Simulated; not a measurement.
# Ba3Mn2O8 (R-3m): energies of magnetic orders, part 2 of 2

Which of a few magnetic orders of Ba3Mn2O8 (R-3m) is lowest at one geometry?

DFT r²SCAN, scalar-relativistic, plane waves, PAW. Earlier steps stand in the parts before.

**5. Seeking zero pressure in the chosen order**

input.yaml reads:

```yaml
crystal:
  lattice:
    - [2.8575946578, 1.6498330449, 7.144094333]
    - [-2.8575946578, 1.6498330449, 7.144094333]
    - [0.0, -3.2996660898, 7.144094333]
  atoms:
    - { symbol: Ba, position: [0.0, 0.0, 0.0] }
    - { symbol: Ba, position: [0.2069378389, 0.2069378389, 0.2069378389] }
    - { symbol: Ba, position: [0.7930621611, 0.7930621611, 0.7930621611] }
    - { symbol: Mn, position: [0.4071650582, 0.4071650582, 0.4071650582], spin: 1.58 }
    - { symbol: Mn, position: [0.5928349418, 0.5928349418, 0.5928349418], spin: -1.58 }
    - { symbol: O, position: [0.7263720513, 0.7263720513, 0.2443244397] }
    - { symbol: O, position: [0.2443244397, 0.7263720513, 0.7263720513] }
    - { symbol: O, position: [0.7263720513, 0.2443244397, 0.7263720513] }
    - { symbol: O, position: [0.7556755603, 0.2736279487, 0.2736279487] }
    - { symbol: O, position: [0.2736279487, 0.2736279487, 0.7556755603] }
    - { symbol: O, position: [0.2736279487, 0.7556755603, 0.2736279487] }
    - { symbol: O, position: [0.3291893355, 0.3291893355, 0.3291893355] }
    - { symbol: O, position: [0.6708106645, 0.6708106645, 0.6708106645] }
basis:
  ecutwfc: 500
  ecutrho_ratio: 4
kpoints:
  mp_grid: { grid: [6, 6, 6] }
hamiltonian:
  xc: r2scan
scf:
  occupations: { method: gaussian, width: 0.05 }
output:
  forces: true
  stress: true
  eigenvalues: true
  populations: true
magnetization:
  spin_polarized: true
relax:
  f_tol: 0.01
  max_steps: 30
  cell: { stress_tol: 0.05 }
checkpoint:
  read: start.run
  write: ck
  compress: false
  write_wavefunctions: false
  write_every: 100000
```

It reads its starting density from start.run, saved by an earlier run on this cell.

On the command line:

```console
> dft run input.yaml --threads 8 --pin off --max-ram 22528MiB --backend cpu --events-out ev --progress --plain --runs-dir out
```

Log:

```text
Warning: checkpoint.read: spin seed differs: saved 42c188b23806…, current 8329c9f2bce4…; the loaded state replaces the seed-built initial guess (but the starting_ns of a DFT+U solve that opens without the state's occupation matrices), so the run may converge into the producing seed's basin, or, where the symmetry group that follows from this deck's starting moments and starting_ns does not hold the saved magnetisation, lose that magnetisation at its first build. Where atoms have moved since the state was saved, this difference can also decide whether moments are moved with them. A self-consistent run of this deck without the state starts from its starting moments and, under a DFT+U term, its starting_ns
Warning: RAYON_NUM_THREADS=8 ignored (pool sized by the plan → 8); use --threads N
Engine: dft, aarch64-unknown-linux-gnu
Pseudopotentials: kind: paw
Pseudopotential: Ba, paw, valence charge 10, recommended cutoff 500 eV (meta_gga), Ba.paw
Pseudopotential: Mn, paw, valence charge 15, recommended cutoff 500 eV (meta_gga), Mn.paw
Pseudopotential: O, paw, valence charge 6, recommended cutoff 500 eV (meta_gga), O.paw
Functional definition: r2SCAN
  parameter k0 = 0.174
  parameter k1 = 0.065
  parameter a1 = 4.9479
  exchange = r2scan_x(k0 = k0, k1 = k1, a1 = a1)
  correlation = r2scan_c
Crystal: 13 atoms, lattice volume = 202.087 Å³
Basis set: ecut = 500 eV, 5163 PW (Γ), exchange–correlation on 240×240×240 points (64 copies of the dense FFT grid, shifted against one another)
Bands: 69, of which v1, the nominal top of the filled ones, is band 54 counted from 1 (53 counted from 0)
Symmetry: 6 space group operations
Space group: R3m (ITA 160), of the structure as read, at distance tolerance 5.9e-5 Å
Magnetic group: BNS 166.99 (UNI 1329), of the structure as read, at distance tolerance 5.9e-5 Å
k-points: 32 of 216 (time reversal used)
Non-local potential: Ba, projectors of the file, l = 0: 3, l = 1: 2, l = 2: 2, l = 3: 2
Non-local potential: Mn, projectors of the file, l = 0: 3, l = 1: 2, l = 2: 3, l = 3: 1
Non-local potential: O, projectors of the file, l = 0: 2, l = 1: 2, l = 2: 1
PAW form: soft (Blöchl's): semilocal exchange-correlation on the pseudo side does not see the compensation charge
PAW frozen core: Ba, regenerated for the run's functional (the file was generated under x = pbe(κ = 0.804, μ = 0.2195149727645171), c = pbe(β = 0.06672455060314922))
PAW frozen core: Mn, regenerated for the run's functional (the file was generated under x = pbe(κ = 0.804, μ = 0.2195149727645171), c = pbe(β = 0.06672455060314922))
PAW frozen core: O, regenerated for the run's functional (the file was generated under x = pbe(κ = 0.804, μ = 0.2195149727645171), c = pbe(β = 0.06672455060314922))
PAW one-centre angular grid: Ba, 302 points (default); XC on 160 Gauss nodes
PAW one-centre angular grid: Mn, 590 points (default); XC on 160 Gauss nodes
PAW one-centre angular grid: O, 302 points (default); XC on 160 Gauss nodes
Initial density: read from a saved state, or passed on in memory by an earlier SCF of this step, an earlier step, the calling program or the single point that the run made first
Stability of the state it starts from, as read at its close in the collinear treatment: not read, because the mixer in use, unlike msr1, does not test its closes by its own steps (another_mixer); its run was given moments
Starting moments: Σ|m| = 3.16 μB on 2 of 13 sites; this step starts from the density that it was given
Initial wavefunctions: pseudopotential atomic-orbital guess
Functional: x = r2scan, c = r2scan; τ floored in thin density (d = 2e-4 eV/Å³)
iter 1 solved again at ethr=6.88e-7 eV; its pass at ethr=3.10e-3 eV (dr2=7.43e-4 eV) is discarded
SCF iter   1: F=—  HF=-30262.533683 eV  |F-HF|=—  |Δ(HF+E_count)|=         —  Δρ=2.17e-6 (↑2.17e-6 ↓2.17e-6)  dr2=2.17e-8  dr2_τ=3.42e-10  dr2_m=1.28e-9  M=0.000 μB ∫|m|=4.398 μB  β_m=0.30  ethr=6.88e-7  ⟨swp⟩=3.0  Hψ=30504  notcnv=0
eigensolver tolerance schedule: the retry pair's looser diagonalisation over-reported the residual by 34224.43 of it (diagonalisation noise at an unbounded share of the residual, at the tolerance the schedule requests for it); recorded, not acted on — ethr = c·dr2/N_el stays at c = 1.0e-1
preconditioner: auto → Resta (q_TF=auto, 2.458 Å⁻¹)  ε∞=4.9  [insulator: Δε(μ)=1.864 eV  Ē_g=12.246 eV  σ=0.050 eV  W_gap=1.00  n_scr=52 (ndim 8)  ℏωp=24.2 eV  f_vac=0.000  D(μ)=0.00/eV (n_scr^D=0)  ε∞_Penn≈4.9]
spin=Collinear: Resta preconditioning applied to the charge; magnetization (m = ρ↑ − ρ↓) channel mixes plain (no charge-response kernel on spin).
SCF iter   2: F=—  HF=-30262.533865 eV  |F-HF|=—  |Δ(HF+E_count)|=   1.82e-4  Δρ=1.24e-6 (↑1.24e-6 ↓1.24e-6)  dr2=5.57e-9  dr2_τ=2.06e-10  dr2_m=6.01e-10  M=0.000 μB ∫|m|=4.398 μB  β_m=0.30  ethr=2.01e-11  ⟨swp⟩=8.6  Hψ=19792  notcnv=0  κ⁻¹=1.0e0(r=1)
SCF iter   3: F=-30262.533865 eV  HF=-30262.533865 eV  |F-HF|=3.19e-9  |Δ(HF+E_count)|=   6.99e-9  Δρ=1.12e-6 (↑1.12e-6 ↓1.11e-6)  dr2=6.92e-9  dr2_τ=8.33e-11  dr2_m=2.99e-10  M=0.000 μB ∫|m|=4.398 μB  ethr=5.16e-12  ⟨swp⟩=1.0  Hψ=11073  notcnv=0
SCF 1 converged in 3 iterations: F = -30262.533865 eV  dr2 = 6.92e-9
relax step   1: F+E_penalty+E_count = -30262.53386549 eV  Δ(F+E_penalty+E_count) = +0.000e0 eV  max|allowed force component| = 1.014e-2 eV/Å  Δτ_max = 0.0000 Å  P = +0.016 GPa  Ω = 202.087 Å³  (3 SCF iters, dr2 threshold 1.00e-7 eV, accepted)
[... 17 lines left out ...]
relax step   2: F+E_penalty+E_count = -30262.53345417 eV  Δ(F+E_penalty+E_count) = +4.113e-4 eV  max|allowed force component| = 1.925e-2 eV/Å  Δτ_max = 0.0042 Å  P = -0.076 GPa  Ω = 202.392 Å³  energy of the carried Pulay correction = -1.262e-4 eV  (9 SCF iters, dr2 threshold 6.42e-9 eV, rejected (line search))
[... 16 lines left out ...]
relax step   3: F+E_penalty+E_count = -30262.53385519 eV  Δ(F+E_penalty+E_count) = +1.031e-5 eV  max|allowed force component| = 2.907e-3 eV/Å  Δτ_max = 0.0008 Å  P = -0.004 GPa  Ω = 202.172 Å³  energy of the carried Pulay correction = -3.530e-5 eV  (11 SCF iters, accepted)
[... 11 lines left out ...]
relax step   4: F+E_penalty+E_count = -30262.53389580 eV  Δ(F+E_penalty+E_count) = -4.061e-5 eV  max|allowed force component| = 2.898e-3 eV/Å  Δτ_max = 0.0000 Å  P = -0.004 GPa  Ω = 202.172 Å³  stress off target by 7.06e-3 GPa  SCF on the basis re-selected at this cell (its energy is not comparable with the rows above)  (5 SCF iters)
basis re-selected at this cell: Δ(F+E_penalty+E_count) = -4.061e-5 eV, ΔP = -0.000 GPa vs the last step (what re-selecting the basis moved, of the pressure what is left beyond the Pulay correction that the steps carried, after the strain that the cell walked since its last selection, with what the two solves' SCF thresholds leave and, on support functions, any second-order correction that the steps lacked; it is no measure of the basis error at this ecutwfc). This SCF's stress stands 7.06e-3 GPa from its target on what of the cell is left free (relax.cell.stress_tol is 5.00e-2 GPa) and its largest allowed force component is 2.90e-3 eV/Å (relax.f_tol is 1.00e-2 eV/Å): within both
SCF converged after 5 iterations
Stability not checked: this state was not tested for a lower state beside it, because the mixer in use, unlike msr1, does not test its closes by its own steps (another_mixer; see scf.mixing.algorithm and scf.lower_state_search)
Magnetization: 0.0000 μB (54.0000 up, 54.0000 down)
Absolute magnetization: 4.4267 μB (∫|ρ↑−ρ↓|, with the PAW one-centre terms)
Spin contamination: 2.0372 ħ² per cell (⟨S²⟩ above its minimum at these occupations)
Per-site moments (μB) at R_I (Å): [(1.3288419651220132e-9, 1.1379445974959133), (-0.0032261074677411806, 1.0807851439772282), (0.0032261075481465912, 1.0807851430508222), (1.4397059763663218, 0.6894659731769017), (-1.4397059856531944, 0.6894659771110181), (-0.054002432995196595, 0.6985554527321821), (-0.05400243299519658, 0.698555452732182), (-0.05400243299519656, 0.698555452732182), (0.05400242578226383, 0.6985554509971513), (0.05400242578226382, 0.6985554509971514), (0.054002425782263705, 0.6985554509971513), (0.04933413828127626, 0.6894659731769017), (-0.04933413701351335, 0.6894659771110181)]
Free energy (F): -30262.533896 eV
Harris-Foulkes:  -30262.533896 eV  (|F-HF|=7.28e-12)
Internal energy: -30262.533896 eV  (E = F + TS)
E sigma→0 (E₀):  -30262.533896 eV
Fermi energy:    9.265484 eV
--- Per-component energies (eV) ---
  E_band       = -888.906137
  E_kinetic    = 2518.870744
  E_local      = -9785.201289  (includes V_loc(G=0)·N_el)
  E_nonlocal   = 1013.758128
  E_hartree    = 3938.814723
  E_xc         = -1283.277658
  E_vxc        = -1620.839598  (∫ρ·V_xc dr)
  E_paw        = -19634.211283  (= ΣΔE_a)
  E_vpaw       = -993.337068  (= ΣTr[D̂ρ^β])
  E_aug_tail   = 0.008393  (compensation charges beyond the density's cutoff)
  E_vtau       = 100.205237  (kinetic-family band-sum trace: ∫τ·v_τ [+ j·A + Jᵃ·Aᵃ] dr)
  E_ewald      = -7030.685288
  E_core_change = -0.610366  (= ΣΔE_core)
  E_smearing   = -0.000000  (= −TS)
  E_closure    = 0.000000  (closes the sum)
  Σ components = -30262.533896   (vs F -30262.533896, Δ=0.00e0)
--- Forces (eV/Å), atoms counted from 1 ---
  atom   1  Ba     0.00000000    -0.00000000    -0.00000012
  atom   2  Ba    -0.00000000     0.00000000     0.00149387
  atom   3  Ba     0.00000000    -0.00000000    -0.00149384
  atom   4  Mn     0.00000000     0.00000000     0.00082546
  atom   5  Mn    -0.00000000    -0.00000000    -0.00082532
  atom   6  O     -0.00000000    -0.00023157    -0.00055988
  atom   7  O      0.00020055     0.00011579    -0.00055988
  atom   8  O     -0.00020055     0.00011579    -0.00055988
  atom   9  O     -0.00020034    -0.00011567     0.00055999
  atom  10  O      0.00000000     0.00023134     0.00055999
  atom  11  O      0.00020034    -0.00011567     0.00055999
  atom  12  O      0.00000000    -0.00000000    -0.00289843
  atom  13  O     -0.00000000     0.00000000     0.00289811
  max |Σ_I F_I| component: 5.97e-8 eV/Å
--- Stress (GPa, compression-positive) ---
       -0.007057       0.000000       0.000000
        0.000000      -0.007057      -0.000000
        0.000000      -0.000000       0.001131
  P = ⅓ Tr σ = -0.0043 GPa (-0.043 kbar)
--- Band table (eV; the first three rows and the last of 64) ---
  k-point 0 ↑: bands = ["-76.1944", "-73.7755", "-43.7178", "-43.7178", "-43.7086", "-41.4105", "-41.2514", "-41.2514", "-18.7023", "-18.4810", "-18.3207", "-10.7900", "-10.6722", "-10.2388", "-10.2388", "-10.2313", "-10.0653", "-10.0653", "-10.0554", "-3.8795", "-3.8795", "-3.5596", "-3.4592", "-3.4592", "-3.2120", "-3.0691", "-3.0691", "-2.9987", "3.0868", "3.0868", "3.3428", "3.4765", "3.4765", "3.5563", "3.5804", "3.9073", "3.9073", "3.9320", "4.3906", "4.3906", "4.6894", "4.9083", "4.9083", "5.2261", "5.2261", "5.6963", "6.2557", "6.2557", "6.2948", "6.4836", "6.4836", "6.6443", "8.1617", "8.1617", "10.7551", "10.7836", "10.7836", "10.9152", "10.9152", "11.6316", "11.6465", "11.6465", "13.2116", "13.4494", "13.4494", "14.6807", "14.6807", "14.7737", "14.7737"]
[... 3 lines left out ...]
--- Relaxed structure (3 steps of the walk, 2 accepted, 1 SCFs on fresh bases) ---
  F+E_penalty+E_count = -30262.53389580 eV   max|allowed force component| = 2.898e-3 eV/Å   (the final SCF, on the basis selected at the relaxed cell)
  cell:  # Å, volume = 202.1725 Å³
    - [2.8581543934354334, 1.6501562084354597, 7.144305707773305]
    - [-2.8581543934354334, 1.6501562084354597, 7.144305707773305]
    - [-4.7837811878613235e-20, -3.3003124168709195, 7.144305707773305]
  atoms:
    - { symbol: Ba, position: [5.449903763162963e-10, 5.449903763133778e-10, 5.449903763148371e-10] }
    - { symbol: Ba, position: [0.20695168905573777, 0.20695168905573777, 0.20695168905573777] }
    - { symbol: Ba, position: [0.7930483110311507, 0.7930483110311507, 0.7930483110311507] }
    - { symbol: Mn, position: [0.4071819160040908, 0.4071819160040908, 0.4071819160040908] }
    - { symbol: Mn, position: [0.5928180837426004, 0.5928180837426004, 0.5928180837426004] }
    - { symbol: O, position: [0.7262899688457269, 0.7262899688457269, 0.24441665119745376] }
    - { symbol: O, position: [0.2444166511974537, 0.7262899688457269, 0.7262899688457269] }
    - { symbol: O, position: [0.7262899688457269, 0.2444166511974537, 0.7262899688457269] }
    - { symbol: O, position: [0.7555833476075486, 0.27371003146665057, 0.2737100314666506] }
    - { symbol: O, position: [0.2737100314666506, 0.2737100314666506, 0.7555833476075486] }
    - { symbol: O, position: [0.27371003146665057, 0.7555833476075486, 0.2737100314666506] }
    - { symbol: O, position: [0.3291975402595289, 0.3291975402595289, 0.3291975402595289] }
    - { symbol: O, position: [0.6708024599321438, 0.6708024599321438, 0.6708024599321438] }
--- Löwdin populations: 13 sites ---
  site symbol       q [e]    m [muB]
     0     Ba      8.2222     0.0000
     1     Ba      8.2196    -0.0053
     2     Ba      8.2196     0.0053
     3     Mn     13.7127     1.5954
     4     Mn     13.7127    -1.5954
     5      O      6.8824    -0.0895
     6      O      6.8824    -0.0895
     7      O      6.8824    -0.0895
     8      O      6.8824     0.0895
     9      O      6.8824     0.0895
    10      O      6.8824     0.0895
    11      O      6.8258     0.0872
    12      O      6.8258    -0.0872
  spilling = 0.008953 (of n_electrons = 108.000000)
```

Wall time 95 s (8 threads of Arm Neoverse V2, shared host); peak memory 2.2 GiB.

How the relaxation went:

```tsv
step	energy from step 1 (meV/atom)	largest force component (eV/Å)	pressure (GPa)	volume (Å³/atom)
1	0.0	0.010	0.02	15.545
2	0.0	0.019	-0.08	15.569
3	0.0	0.003	0.00	15.552
4	0.0	0.003	0.00	15.552
```

Step 1 is the start. Step 2 was tried and not accepted. Step 4 repeats the geometry before it on a plane-wave basis chosen anew for the final cell, which leaves the energy as it was. The run keeps the 6 symmetry operations that it found, so it can't reach a distortion that breaks them.

Result: volume 15.552 Å³/atom, pressure 0.00 GPa, gap on the mesh 1.86 eV, moments in the atoms' spheres Mn 1.44, -1.44; O -0.05, 0.05 μB.

**6. Outcome**

This closing draws on all 2 parts.

| quantity | value |
| --- | --- |
| orders tried | 3 |
| lowest | antiferromagnetic, in the cell as typed |
| largest moment there | 1.44 μB |
| next above it | ferromagnetic, 0.4 meV/atom |
| volume in the chosen order | 15.55 Å³/atom at 0.00 GPa |

What this shows: Of the orders that kept their pattern, the lowest is: antiferromagnetic, in the cell as typed. The next lies 0.4 meV/atom higher, too close to settle here. Only these orders were tried, at zero temperature; the one found in experiment may not be among them.
